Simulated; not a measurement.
# CH7AlBInO: a spread of methods and bases

Aim: run CH7AlBInO under a spread of inputs, and see what each costs and gives.

Method: the settings change from run to run; program: unnamed code, Gaussian basis.

## 1. The relaxed structure

The structure was relaxed beforehand with PBE0-D4 in a triple-zeta def2 set. In takes a core potential in def2 sets; no spin-orbit term is included.

SMILES `C[BH][Al]([OH])[InH2]`, 12 atoms, charge 0, spin multiplicity 1.

Atoms are counted from 1 here; the program's logs count them from 0.

Bond lengths: C1–B2 1.557 Å, C1–H6 1.091 Å, C1–H7 1.094 Å, C1–H8 1.106 Å, B2–Al3 2.141 Å, B2–H9 1.207 Å, Al3–O4 1.713 Å, Al3–In5 2.679 Å, O4–H10 0.956 Å, In5–H11 1.741 Å, In5–H12 1.742 Å. Angles: B2–C1–H6 117.4°, B2–C1–H7 114.2°, B2–C1–H8 102.9°, H6–C1–H7 109.9°, H6–C1–H8 106.3°, H7–C1–H8 104.8°, C1–B2–Al3 125.7°, C1–B2–H9 115.5°, Al3–B2–H9 118.4°, B2–Al3–O4 121.7°, B2–Al3–In5 128.0°, O4–Al3–In5 110.3°, Al3–O4–H10 123.1°, Al3–In5–H11 123.9°, Al3–In5–H12 123.5°, H11–In5–H12 112.6°.

## 2. wB97M-V/def2-SVPD

Options: multiplicity 3, a grid of angular degree 23, finite nuclei, high accuracy, the search for lower states set to full.

in.yaml reads:

```yaml
crystal:
  periodic: [false, false, false]
  atoms:
    - {symbol: C, position_ang: [-0.283009, -0.968288, 2.141418]}
    - {symbol: B, position_ang: [-0.958975, -0.696418, 0.764865]}
    - {symbol: Al, position_ang: [0.051308, -0.113248, -1.030942]}
    - {symbol: O, position_ang: [0.479624, -1.253986, -2.234753]}
    - {symbol: In, position_ang: [0.818966, 2.345426, -1.766424]}
    - {symbol: H, position_ang: [0.781972, -1.205982, 2.138956]}
    - {symbol: H, position_ang: [-0.821987, -1.680817, 2.772502]}
    - {symbol: H, position_ang: [-0.384167, 0.001912, 2.662153]}
    - {symbol: H, position_ang: [-2.165560, -0.707456, 0.767004]}
    - {symbol: H, position_ang: [0.285656, -2.187622, -2.161216]}
    - {symbol: H, position_ang: [-0.171670, 3.435712, -2.694557]}
    - {symbol: H, position_ang: [2.367853, 3.030757, -1.359006]}
basis:
  gaussian: {orbitals: def2-SVPD, final_grid: {core_spheres: 8, valence_spheres: 7, degree: 23}, nuclear_model: gaussian}
magnetization: {spin_polarized: true, initial_magnetization: 2}
hamiltonian: {xc: {name: wB97M-V}}
accuracy: high
scf: {lower_state_search: full}
```

Command:

```
> dft run in.yaml --threads 4 --pin off --events-out ev --progress --plain --max-ram 10444MiB
```

The log of the run, shortened:

```text
Functional definition: wB97M-V
  name "wB97M-V"
  cite "Mardirossian & Head-Gordon, J. Chem. Phys. 144, 214110 (2016) doi:10.1063/1.4952647"
  cite "Becke, J. Chem. Phys. 107, 8554 (1997) doi:10.1063/1.475007"
  cite "Vydrov & Van Voorhis, J. Chem. Phys. 133, 244103 (2010) doi:10.1063/1.3521275"
  # Of w^i u^j: cxij and so on, Table III.
[...]
  gx(w, u) = 1 - cx + cx01*u + cx10*w
  gss(w, u) = css00 + css04*u^4 + css10*w + css20*w^2 + css43*w^4*u^3
  gos(w, u) = cos00 + cos10*w + (cos20 + cos21*u)*w^2 + (cos60 + cos61*u)*w^6
[...]
      + integral(e_c_pw_mod_opposite_spin*gos(b97_w_opposite, b97_u_opposite)) + vv10(b, c)
3643 factors; integrals over basis functions are off by at most 4.2e-9 eV
801 factors; integrals over basis functions are off by at most 2.1e-9 eV
[...]
mean field -15634.12510692 eV, -574.5435004889 hartree, gradient 8.1e-8 eV, S^2 2.012617; 8 other end points of the search recorded, 0 dependent functions left out
reference -15634.12511562 eV, -574.5435008085 hartree; 31, 29 occupied and 144, 146 virtual orbitals, 3643 factors
Total energy: -15634.12511562 eV, -574.5435008085 hartree
```

Wall time 1.8 min (4 threads of Intel Xeon 6975P-C, shared host); peak memory 1.6 GiB.

⟨S²⟩ 2.013.

## 3. BHLYP/def2-TZVP

Options: multiplicity 3, density fitting with def2-universal-jkfit, a point charge of 2.00 e beside it.

Changes to in.yaml since step 2:

```diff
@@ -16,6 +16,5 @@
 basis:
-  gaussian: {orbitals: def2-SVPD, final_grid: {core_spheres: 8, valence_spheres: 7, degree: 23}, nuclear_model: gaussian}
+  gaussian: {orbitals: def2-TZVP, fitting: {mean_field: def2-universal-jkfit}, point_charges: [{charge: 2.00, position_ang: [6.340, -0.349, 0.646]}]}
 magnetization: {spin_polarized: true, initial_magnetization: 2}
-hamiltonian: {xc: {name: wB97M-V}}
-accuracy: high
-scf: {lower_state_search: full}
+hamiltonian: {xc: {name: BHLYP}}
+output: {forces: true}
```

Same command.

The log of the run, shortened:

```text
Functional definition: BHLYP
  name "BHLYP"
  cite "Becke, J. Chem. Phys. 98, 1372 (1993) doi:10.1063/1.464304"
  cite "Becke, Phys. Rev. A 38, 3098 (1988) doi:10.1103/PhysRevA.38.3098"
  cite "Lee, Yang & Parr, Phys. Rev. B 37, 785 (1988) doi:10.1103/PhysRevB.37.785"
[...]
699 factors; integrals over basis functions are off by at most 8.8e-1 eV
[...]
mean field -15640.73771839 eV, -574.7865094779 hartree, gradient 1.0e-5 eV, S^2 2.018761; 4 other end points of the search recorded, 0 dependent functions left out
[...]
reference -15640.73797047 eV, -574.7865187419 hartree; 31, 29 occupied and 191, 193 virtual orbitals, 699 factors
Total energy: -15640.73797047 eV, -574.7865187419 hartree
Atom 0 at    -0.283009    -0.968288     2.141418 Å, force     0.716978     1.099343     0.408811 eV/Å
Atom 1 at    -0.958975    -0.696418     0.764865 Å, force    -0.920343    -0.467882     0.870444 eV/Å
Atom 2 at     0.051308    -0.113248    -1.030942 Å, force    -0.314385    -0.793999    -0.648825 eV/Å
Atom 3 at     0.479624    -1.253986    -2.234753 Å, force     0.037869     0.240109     0.748536 eV/Å
Atom 4 at     0.818966     2.345426    -1.766424 Å, force    -0.150840     0.575856    -0.353222 eV/Å
Atom 5 at     0.781972    -1.205982     2.138956 Å, force    -0.156389    -0.126704     0.130960 eV/Å
Atom 6 at    -0.821987    -1.680817     2.772502 Å, force     0.131972    -0.052408    -0.493569 eV/Å
Atom 7 at    -0.384167     0.001912     2.662153 Å, force     0.197221    -0.452633     0.074482 eV/Å
Atom 8 at    -2.165560    -0.707456     0.767004 Å, force     0.403519     0.297603    -1.035219 eV/Å
Atom 9 at     0.285656    -2.187622    -2.161216 Å, force    -0.074026     0.250992    -0.160455 eV/Å
Atom 10 at    -0.171670     3.435712    -2.694557 Å, force     0.029049    -0.370683     0.251455 eV/Å
Atom 11 at     2.367853     3.030757    -1.359006 Å, force     0.157714    -0.250724     0.250560 eV/Å
Dipole moment:    -0.496819    -0.054530    -0.031479 e Å
```

Wall time 7 s (4 threads of Intel Xeon 6975P-C, shared host); peak memory 0.57 GiB.

Largest force 1.375 eV/Å, dipole 2.41 D, ⟨S²⟩ 2.019.

## 4. SPW92/def2-mTZVPP

Changes to in.yaml since step 3:

```diff
@@ -16,5 +16,4 @@
 basis:
-  gaussian: {orbitals: def2-TZVP, fitting: {mean_field: def2-universal-jkfit}, point_charges: [{charge: 2.00, position_ang: [6.340, -0.349, 0.646]}]}
-magnetization: {spin_polarized: true, initial_magnetization: 2}
-hamiltonian: {xc: {name: BHLYP}}
+  gaussian: {orbitals: def2-mTZVPP}
+hamiltonian: {xc: {name: SPW92}}
 output: {forces: true}
```

The command is unchanged.

The log of the run, shortened:

```text
Functional definition: SPW92
  name "SPW92"
  cite "Dirac, Proc. Camb. Phil. Soc. 26, 376 (1930) doi:10.1017/S0305004100016108"
  cite "Slater, Phys. Rev. 81, 385 (1951) doi:10.1103/PhysRev.81.385"
  cite "Perdew & Wang, Phys. Rev. B 45, 13244 (1992) doi:10.1103/PhysRevB.45.13244"
[...]
1510 factors; their error is unknown
[...]
mean field -15575.79969218 eV, -572.4000810314 hartree, gradient 2.4e-5 eV, S^2 0.000000; 0 other end points of the search recorded, 0 dependent functions left out
[...]
reference -15575.79976083 eV, -572.4000835544 hartree; 30, 30 occupied and 125, 125 virtual orbitals, 1510 factors
Total energy: -15575.79976083 eV, -572.4000835544 hartree
Atom 0 at    -0.283009    -0.968288     2.141418 Å, force    -0.198814     0.019696    -0.672284 eV/Å
Atom 1 at    -0.958975    -0.696418     0.764865 Å, force     0.376232    -0.022083     0.180929 eV/Å
Atom 2 at     0.051308    -0.113248    -1.030942 Å, force    -0.050044     0.208544     0.197966 eV/Å
Atom 3 at     0.479624    -1.253986    -2.234753 Å, force     0.180304     0.633304    -0.156086 eV/Å
Atom 4 at     0.818966     2.345426    -1.766424 Å, force    -0.036791    -0.164852     0.017895 eV/Å
Atom 5 at     0.781972    -1.205982     2.138956 Å, force     0.328081    -0.044159     0.007001 eV/Å
Atom 6 at    -0.821987    -1.680817     2.772502 Å, force    -0.195446    -0.185281     0.202358 eV/Å
Atom 7 at    -0.384167     0.001912     2.662153 Å, force    -0.044657     0.265903     0.155262 eV/Å
Atom 8 at    -2.165560    -0.707456     0.767004 Å, force    -0.197684     0.010698    -0.010888 eV/Å
Atom 9 at     0.285656    -2.187622    -2.161216 Å, force    -0.145138    -0.699187     0.055469 eV/Å
Atom 10 at    -0.171670     3.435712    -2.694557 Å, force     0.016189    -0.014782     0.023514 eV/Å
Atom 11 at     2.367853     3.030757    -1.359006 Å, force    -0.032231    -0.007800    -0.001137 eV/Å
Dipole moment:    -0.140576    -0.381142     0.408054 e Å
```

Run time: 0.75 s. Hardware: 4 threads of Intel Xeon 6975P-C, shared host.

Largest force 0.716 eV/Å, dipole 2.77 D.

## 5. MP2/def2-SVP

This run has charge -1, multiplicity 2, restricted open-shell orbitals, correlated electrons set to outside_noble_gas.

Changes to in.yaml since step 4:

```diff
@@ -16,4 +16,7 @@
 basis:
-  gaussian: {orbitals: def2-mTZVPP}
-hamiltonian: {xc: {name: SPW92}}
+  gaussian: {orbitals: def2-SVP}
+total_charge: -1
+magnetization: {spin_polarized: false, initial_magnetization: 1}
+hamiltonian: {xc: {name: HF}}
+correlation: {method: mp2, electrons: outside_noble_gas}
 output: {forces: true}
```

Launched as before.

The log of the run, shortened:

```text
Functional definition: HF
  name "HF"
  cite "Fock, Z. Phys. 61, 126 (1930) doi:10.1007/BF01340294"
  parent pbe
[...]
1280 factors; integrals over basis functions are off by at most 1.2e-3 eV
[...]
mean field -15576.55935330 eV, -572.4279980625 hartree, gradient 1.6e-6 eV, S^2 0.750000; 7 other end points of the search recorded, 0 dependent functions left out
[...]
17 core orbitals not correlated, not the lowest: weight in the atoms' cores, before any rotation towards them, 0.995 or more for the frozen orbitals, at most 0.003 for the correlated occupied ones
reference -15576.55935330 eV, -572.4279980625 hartree; 14, 13 occupied and 90, 91 virtual orbitals, 1280 factors
second order -14.75202261 eV of doubles, -0.02956984 eV of singles
[...]
Total energy: -15591.34094575 eV, -572.9712115658 hartree
[...]
Atom 2 at     0.051308    -0.113248    -1.030942 Å, force    -0.103740     0.858303     0.464460 eV/Å
Atom 3 at     0.479624    -1.253986    -2.234753 Å, force     0.281195    -0.585211    -0.753611 eV/Å
Atom 4 at     0.818966     2.345426    -1.766424 Å, force    -0.188162    -0.623509     0.174638 eV/Å
Atom 5 at     0.781972    -1.205982     2.138956 Å, force     0.264350    -0.097659    -0.039945 eV/Å
Atom 6 at    -0.821987    -1.680817     2.772502 Å, force    -0.119566    -0.264906     0.148244 eV/Å
Atom 7 at    -0.384167     0.001912     2.662153 Å, force     0.037448     0.056668     0.122849 eV/Å
Atom 8 at    -2.165560    -0.707456     0.767004 Å, force    -0.391141     0.085414     0.158017 eV/Å
Atom 9 at     0.285656    -2.187622    -2.161216 Å, force    -0.125726    -0.317544     0.135055 eV/Å
Atom 10 at    -0.171670     3.435712    -2.694557 Å, force    -0.300787     0.353805    -0.174176 eV/Å
Atom 11 at     2.367853     3.030757    -1.359006 Å, force     0.381883     0.254103     0.200933 eV/Å
Dipole moment:    -0.109998    -0.720852     0.366862 e Å
```

Run time: 6 s. Hardware: 4 threads of Intel Xeon 6975P-C, shared host; peak memory 0.48 GiB.

Largest force 1.112 eV/Å.

## 6. r2SCANh/def2-mTZVP

Options: charge +1, multiplicity 2, relativity set to none, high accuracy.

Changes to in.yaml since step 5:

```diff
@@ -16,7 +16,7 @@
 basis:
-  gaussian: {orbitals: def2-SVP}
-total_charge: -1
-magnetization: {spin_polarized: false, initial_magnetization: 1}
-hamiltonian: {xc: {name: HF}}
-correlation: {method: mp2, electrons: outside_noble_gas}
+  gaussian: {orbitals: def2-mTZVP}
+total_charge: 1
+magnetization: {spin_polarized: true, initial_magnetization: 1}
+hamiltonian: {xc: {name: r2SCANh}, pseudopotentials: {relativity: none}}
+accuracy: high
 output: {forces: true}
```

Launched as before.

The log of the run, shortened:

```text
Functional definition: r2SCANh
  name "r2SCANh"
  cite "Bursch, Neugebauer, Ehlert & Grimme, J. Chem. Phys. 156, 134105 (2022) doi:10.1063/5.0086040"
  cite "Furness, Kaplan, Ning, Perdew & Sun, J. Phys. Chem. Lett. 11, 8208 (2020) doi:10.1021/acs.jpclett.0c02405"
  cite "Furness, Kaplan, Ning, Perdew & Sun, J. Phys. Chem. Lett. 11, 9248 (2020) doi:10.1021/acs.jpclett.0c03077"
  parent r2scan
[...]
3039 factors; integrals over basis functions are off by at most 2.2e-8 eV
[...]
mean field -15637.07416665 eV, -574.6518764347 hartree, gradient 6.7e-8 eV, S^2 0.765355; 2 other end points of the search recorded, 0 dependent functions left out
[...]
reference -15637.07417153 eV, -574.6518766142 hartree; 30, 29 occupied and 111, 112 virtual orbitals, 3039 factors
Total energy: -15637.07417153 eV, -574.6518766142 hartree
[...]
Atom 2 at     0.051308    -0.113248    -1.030942 Å, force     0.303445    -1.222062    -1.096240 eV/Å
Atom 3 at     0.479624    -1.253986    -2.234753 Å, force    -0.275869     1.073658     0.919145 eV/Å
Atom 4 at     0.818966     2.345426    -1.766424 Å, force     0.442750     1.537742    -0.379284 eV/Å
Atom 5 at     0.781972    -1.205982     2.138956 Å, force    -0.039383    -0.001673     0.167616 eV/Å
Atom 6 at    -0.821987    -1.680817     2.772502 Å, force    -0.077776    -0.047994    -0.212438 eV/Å
Atom 7 at    -0.384167     0.001912     2.662153 Å, force     0.009635     0.040716    -0.027500 eV/Å
Atom 8 at    -2.165560    -0.707456     0.767004 Å, force     0.244096     0.091669    -0.700278 eV/Å
Atom 9 at     0.285656    -2.187622    -2.161216 Å, force     0.035340    -0.442179    -0.233547 eV/Å
Atom 10 at    -0.171670     3.435712    -2.694557 Å, force    -0.263821    -0.505584     0.086257 eV/Å
Atom 11 at     2.367853     3.030757    -1.359006 Å, force    -0.051736    -0.538035     0.197654 eV/Å
Dipole moment:    -0.420073    -0.714401     0.767574 e Å
```

Run time: 13 s. Hardware: 4 threads of Intel Xeon 6975P-C, shared host; peak memory 1.3 GiB.

Largest force 2.281 eV/Å, ⟨S²⟩ 0.765.

(Part 1 of 2 ends here.)
